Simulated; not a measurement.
**BGeH3 (quintet): one geometry, many settings**

What do other methods and options give for BGeH3 (quintet) at this geometry, and how long do they take?

Program: an electronic-structure code, Gaussian basis. Level of theory: the settings change from run to run. These are calculated values, not measurements.

25 further runs of the same task are left out: 2 for a known fault of the program, 7 that didn't finish, 16 set aside as unsound or not needed.

**1. What is computed**

The geometry is a PBE0/def2-TZVP stationary point (not a proven minimum) of the parent state, kept for this charge and spin. No spin-orbit coupling is included. The filled d shell of Ge may be among the frozen orbitals whatever the setting's name suggests; the logs give the count.

5 atoms, charge 0, spin multiplicity 5.

Atoms are counted from 1 here; the program's logs count them from 0.

Bond lengths: Ge1–B2 1.947 Å, Ge1–H3 1.543 Å, Ge1–H4 1.534 Å, B2–H5 1.189 Å. Angles: B2–Ge1–H3 128.4°, B2–Ge1–H4 122.3°, H3–Ge1–H4 109.4°, Ge1–B2–H5 134.1°.

**2. HF/6-31G***

in.yaml reads:

```yaml
crystal:
  periodic: [false, false, false]
  atoms:
    - {symbol: Ge, position_ang: [0.000000, 0.015295, 0.254755]}
    - {symbol: B, position_ang: [0.000000, -0.169422, -1.683611]}
    - {symbol: H, position_ang: [0.000000, 1.310352, 1.093730]}
    - {symbol: H, position_ang: [0.000000, -1.198297, 1.192594]}
    - {symbol: H, position_ang: [0.000000, 0.602851, -2.587791]}
basis:
  gaussian: {orbitals: "6-31G*"}
magnetization: {spin_polarized: true, initial_magnetization: 4}
hamiltonian: {xc: hf}
output: {orbitals: {seedname: orbitals}}
```

On the command line:

```
dft run in.yaml --threads 1 --pin off --events-out ev --progress --plain --max-ram 2393MiB
```

The log of the run:

```text
Functional definition: HF
  name "HF"
  cite "Fock, Z. Phys. 61, 126 (1930) doi:10.1007/BF01340294"
  parent pbe
  exchange = exact_x
  correlation = 0
545 factors; integrals over basis functions are off by at most 5.7e-4 eV
mean field evaluation 1: about -57174.7839 eV, gradient 9.8e0 eV
mean field evaluation 2: about -57174.8136 eV, gradient 9.8e0 eV
mean field evaluation 4: about -57176.2742 eV, gradient 2.4e0 eV
mean field evaluation 8: about -57176.4191 eV, gradient 4.5e-1 eV
mean field evaluation 16: about -57176.4364 eV, gradient 1.9e-5 eV
mean field evaluation 32: about -57176.4184 eV, gradient 4.6e-1 eV
mean field -57176.43635433 eV, -2101.1952804411 hartree, gradient 1.9e-5 eV, S^2 6.009037; 0 other end points of the search recorded, 0 dependent functions left out
reference -57176.43635433 eV, -2101.1952804411 hartree; 22, 18 occupied and 34, 38 virtual orbitals, 545 factors
Total energy: -57176.43635433 eV, -2101.1952804411 hartree
```

It took 0.81 s on 1 thread of Arm Neoverse V2, shared host.

From the report: ⟨S²⟩ of the determinant 6.009 (pure quintet: 6.00).

**3. MP2 on ROHF/cc-pVDZ**

Edit in.yaml of step 2 so:

```diff
@@ -9,5 +9,5 @@
 basis:
-  gaussian: {orbitals: "6-31G*"}
-magnetization: {spin_polarized: true, initial_magnetization: 4}
-hamiltonian: {xc: hf}
-output: {orbitals: {seedname: orbitals}}
+  gaussian: {orbitals: cc-pVDZ}
+magnetization: {spin_polarized: false, initial_magnetization: 4}
+correlation: {method: mp2, electrons: outside_noble_gas}
+output: {forces: true}
```

Same command.

The log of the run, cut to the lines that bear on the results:

```text
Functional definition: HF
  name "HF"
  cite "Fock, Z. Phys. 61, 126 (1930) doi:10.1007/BF01340294"
  parent pbe
[...]
590 factors; integrals over basis functions are off by at most 1.1e-3 eV
[...]
mean field -57183.58096461 eV, -2101.4578400260 hartree, gradient 2.9e-6 eV, S^2 6.000000; 2 other end points of the search recorded, 0 dependent functions left out
15 core orbitals not correlated: weight in the atoms' cores, before any rotation towards them, 0.999 or more for the frozen orbitals, at most 0.001 for the correlated occupied ones
reference -57183.58096461 eV, -2101.4578400260 hartree; 7, 3 occupied and 34, 38 virtual orbitals, 590 factors
second order -3.66000109 eV of doubles, -0.05179898 eV of singles
[...]
Total energy: -57187.29276467 eV, -2101.5942461623 hartree
Atom 0 at     0.000000     0.015295     0.254755 Å, force    -0.000000     1.652184     4.736848 eV/Å
Atom 1 at     0.000000    -0.169422    -1.683611 Å, force     0.000000    -2.741410    -3.596609 eV/Å
Atom 2 at     0.000000     1.310352     1.093730 Å, force    -0.000000     0.194703    -0.432852 eV/Å
Atom 3 at     0.000000    -1.198297     1.192594 Å, force     0.000000    -0.509072    -0.733886 eV/Å
Atom 4 at     0.000000     0.602851    -2.587791 Å, force     0.000000     1.403596     0.026498 eV/Å
Dipole moment:    -0.000000     0.102237     0.301954 e Å
```

It took 2 s on 1 thread of Arm Neoverse V2, shared host.

**4. BCCD/cc-pVDZ**

Edit in.yaml of step 3 so:

```diff
@@ -9,5 +9,6 @@
 basis:
-  gaussian: {orbitals: cc-pVDZ}
+  gaussian: {orbitals: cc-pVDZ, point_charges: [{charge: 0.50, position_ang: [2.958, 0.539, 0.614]}]}
 magnetization: {spin_polarized: false, initial_magnetization: 4}
-correlation: {method: mp2, electrons: outside_noble_gas}
-output: {forces: true}
+hamiltonian: {xc: {name: PBE0}}
+correlation: {method: bccd, electrons: outside_noble_gas}
+accuracy: high
```

The command is unchanged.

The log of the run, cut to the lines that bear on the results:

```text
Functional definition: PBE0
  name "PBE0"
  cite "Adamo & Barone, J. Chem. Phys. 110, 6158 (1999) doi:10.1063/1.478522"
  cite "Perdew, Burke & Ernzerhof, Phys. Rev. Lett. 77, 3865 (1996) doi:10.1103/PhysRevLett.77.3865"
  parent pbe
[...]
1206 factors; integrals over basis functions are off by at most 4.4e-9 eV
[...]
mean field -57225.29233252 eV, -2102.9907045238 hartree, gradient 5.8e-8 eV, S^2 6.000000; 0 other end points of the search recorded, 0 dependent functions left out
[...]
15 core orbitals not correlated: weight in the atoms' cores, before any rotation towards them, 0.999 or more for the frozen orbitals, at most 0.000 for the correlated occupied ones
reference -57183.22532039 eV, -2101.4447703421 hartree; 7, 3 occupied and 34, 38 virtual orbitals, 1206 factors
second order -3.98964091 eV of doubles, -0.24305416 eV of singles
cycle   1  -4.84101248 eV  change   -6.1e-1 eV  update   6.4e-2
[...]
cycle  32  -5.07976268 eV  change  -1.7e-10 eV  update  7.9e-10
Total energy: -57188.30508307 eV, -2101.6314481775 hartree
```

It took 9 s on 1 thread of Arm Neoverse V2, shared host; peak memory 0.28 GiB.

From the report: correlation -5.0798 eV; largest double amplitude 0.05.

**5. HF/cc-pVDZ**

Edit in.yaml of step 4 so:

```diff
@@ -9,6 +9,6 @@
 basis:
-  gaussian: {orbitals: cc-pVDZ, point_charges: [{charge: 0.50, position_ang: [2.958, 0.539, 0.614]}]}
+  gaussian: {orbitals: cc-pVDZ}
 magnetization: {spin_polarized: false, initial_magnetization: 4}
-hamiltonian: {xc: {name: PBE0}}
-correlation: {method: bccd, electrons: outside_noble_gas}
-accuracy: high
+hamiltonian: {xc: hf}
+scf: {lower_state_search: off}
+output: {orbitals: {seedname: orbitals}}
```

Same command.

The log of the run:

```text
Functional definition: HF
  name "HF"
  cite "Fock, Z. Phys. 61, 126 (1930) doi:10.1007/BF01340294"
  parent pbe
  exchange = exact_x
  correlation = 0
these checks for a lower state are left out or cut short: stability, starts, cluster_reference, orbital_swaps, neighbouring_geometries, increment
590 factors; integrals over basis functions are off by at most 1.1e-3 eV
mean field evaluation 1: about -57181.8480 eV, gradient 1.2e1 eV
mean field evaluation 2: about -57181.8791 eV, gradient 1.2e1 eV
mean field evaluation 4: about -57183.4725 eV, gradient 1.9e0 eV
mean field evaluation 8: about -57183.5656 eV, gradient 5.2e-1 eV
mean field evaluation 16: about -57183.5810 eV, gradient 2.9e-6 eV
mean field -57183.58096461 eV, -2101.4578400260 hartree, gradient 2.9e-6 eV, S^2 6.000000; 0 other end points of the search recorded, 0 dependent functions left out
reference -57183.58096461 eV, -2101.4578400260 hartree; 22, 18 occupied and 34, 38 virtual orbitals, 590 factors
Total energy: -57183.58096461 eV, -2101.4578400260 hartree
Checks for a lower state left out: stability, starts, cluster_reference, orbital_swaps, neighbouring_geometries, increment
```

Wall time 0.48 s (1 thread of Arm Neoverse V2, shared host).

**6. CCSD(T) on ROHF/cc-pVDZ**

Edit in.yaml of step 5 so:

```diff
@@ -9,6 +9,5 @@
 basis:
-  gaussian: {orbitals: cc-pVDZ}
+  gaussian: {orbitals: cc-pVDZ, fitting: {mean_field: def2-universal-jkfit}}
 magnetization: {spin_polarized: false, initial_magnetization: 4}
-hamiltonian: {xc: hf}
-scf: {lower_state_search: off}
-output: {orbitals: {seedname: orbitals}}
+correlation: {method: ccsd_t, electrons: outside_noble_gas, diis_vectors: 2}
+accuracy: high
```

The command is unchanged.

The log of the run, cut to the lines that bear on the results:

```text
Functional definition: HF
  name "HF"
  cite "Fock, Z. Phys. 61, 126 (1930) doi:10.1007/BF01340294"
  parent pbe
[...]
395 factors; integrals over basis functions are off by at most 3.6e-1 eV
[...]
mean field -57183.57937987 eV, -2101.4577817878 hartree, gradient 1.3e-8 eV, S^2 6.000000; 2 other end points of the search recorded, 0 dependent functions left out
[...]
15 core orbitals not correlated: weight in the atoms' cores, before any rotation towards them, 0.999 or more for the frozen orbitals, at most 0.001 for the correlated occupied ones
reference -57183.57937987 eV, -2101.4577817878 hartree; 7, 3 occupied and 34, 38 virtual orbitals, 395 factors
second order -3.65450071 eV of doubles, -0.05179324 eV of singles
cycle   1  -4.40879349 eV  change   -7.0e-1 eV  update   7.4e-2
[...]
cycle  45  -4.75189716 eV  change   1.5e-10 eV  update   1.2e-9
perturbative correction -0.13526164 eV, -0.0049707737 hartree
Total energy: -57188.46653867 eV, -2101.6373815612 hartree
```

It took 3.6 s on 1 thread of Arm Neoverse V2, shared host.

From the report: correlation -4.8872 eV; T1 0.034; largest double amplitude 0.05.

**7. CCSD on UHF/cc-pVDZ**

Edit in.yaml of step 6 so:

```diff
@@ -9,5 +9,4 @@
 basis:
-  gaussian: {orbitals: cc-pVDZ, fitting: {mean_field: def2-universal-jkfit}}
-magnetization: {spin_polarized: false, initial_magnetization: 4}
-correlation: {method: ccsd_t, electrons: outside_noble_gas, diis_vectors: 2}
-accuracy: high
+  gaussian: {orbitals: cc-pVDZ}
+magnetization: {spin_polarized: true, initial_magnetization: 4}
+correlation: {method: ccsd, electrons: valence}
```

Launched as before.

The log of the run, cut to the lines that bear on the results:

```text
Functional definition: HF
  name "HF"
  cite "Fock, Z. Phys. 61, 126 (1930) doi:10.1007/BF01340294"
  parent pbe
[...]
590 factors; integrals over basis functions are off by at most 1.1e-3 eV
[...]
mean field -57183.67070133 eV, -2101.4611377898 hartree, gradient 2.6e-6 eV, S^2 6.008980; 2 other end points of the search recorded, 0 dependent functions left out
determinant -57183.67070133 eV, -2101.4611377898 hartree, with singles and doubles -57188.87294874 eV, -2101.6523168559 hartree
determinant -57181.86478993 eV, -2101.3947717699 hartree, with singles and doubles -57187.11004413 eV, -2101.5875313063 hartree
10 core orbitals not correlated: weight in the atoms' cores, before any rotation towards them, 1.000 or more for the frozen orbitals, at most 0.000 for the correlated occupied ones
reference -57183.67070133 eV, -2101.4611377898 hartree; 12, 8 occupied and 34, 38 virtual orbitals, 590 factors
second order -4.16896784 eV of doubles, -0.00000000 eV of singles
cycle   1  -5.20251650 eV  change   -2.7e-4 eV  update   2.3e-3
[...]
cycle   9  -5.20388686 eV  change    1.9e-5 eV  update   1.7e-5
Total energy: -57188.87458819 eV, -2101.6523771047 hartree
```

Wall time 4.4 s (1 thread of Arm Neoverse V2, shared host).

From the report: ⟨S²⟩ of the determinant 6.009 (pure quintet: 6.00); correlation -5.2039 eV; T1 0.024; largest double amplitude 0.05.

**8. The runs in one table**

Where basis and cores are those of an earlier UCCSDT(Q)/cc-pVDZ run (-57188.5193 eV), and the state is the same kind, the miss against it is given.

| level | correlated | functions | energy (eV) | from UCCSDT(Q) (meV) | time |
| --- | --- | --- | --- | --- | --- |
| HF/6-31G* |  | 56 | -57176.4364 |  | 0.81 s |
| MP2 on ROHF/cc-pVDZ | outside noble gas | 56 | -57187.2928 | 1226.5 | 2 s |
| BCCD/cc-pVDZ (beside a point charge, on PBE0 orbitals) | outside noble gas | 56 | -57188.3051 |  | 9 s |
| HF/cc-pVDZ |  | 56 | -57183.5810 | 4938.3 | 0.48 s |
| CCSD(T) on ROHF/cc-pVDZ | outside noble gas | 56 | -57188.4665 | 52.8 | 3.6 s |
| CCSD on UHF/cc-pVDZ | valence | 56 | -57188.8746 |  | 4.4 s |

**9. What came out**

```
quantity                                                        value
    runs                                                            6
quickest                                           HF/cc-pVDZ, 0.48 s
 slowest  BCCD/cc-pVDZ (beside a point charge, on PBE0 orbitals), 9 s
```

In words: Total energies in different bases, with other cores or another treatment of relativity can't be set against each other. BCCD/cc-pVDZ (beside a point charge, on PBE0 orbitals) took 19 times as long as HF/cc-pVDZ; the jobs differ in more than the method. Among the correlated runs with a miss given, it spans +53 to +1227 meV. Hartree-Fock, CASSCF and CASCI lack dynamic correlation by design.
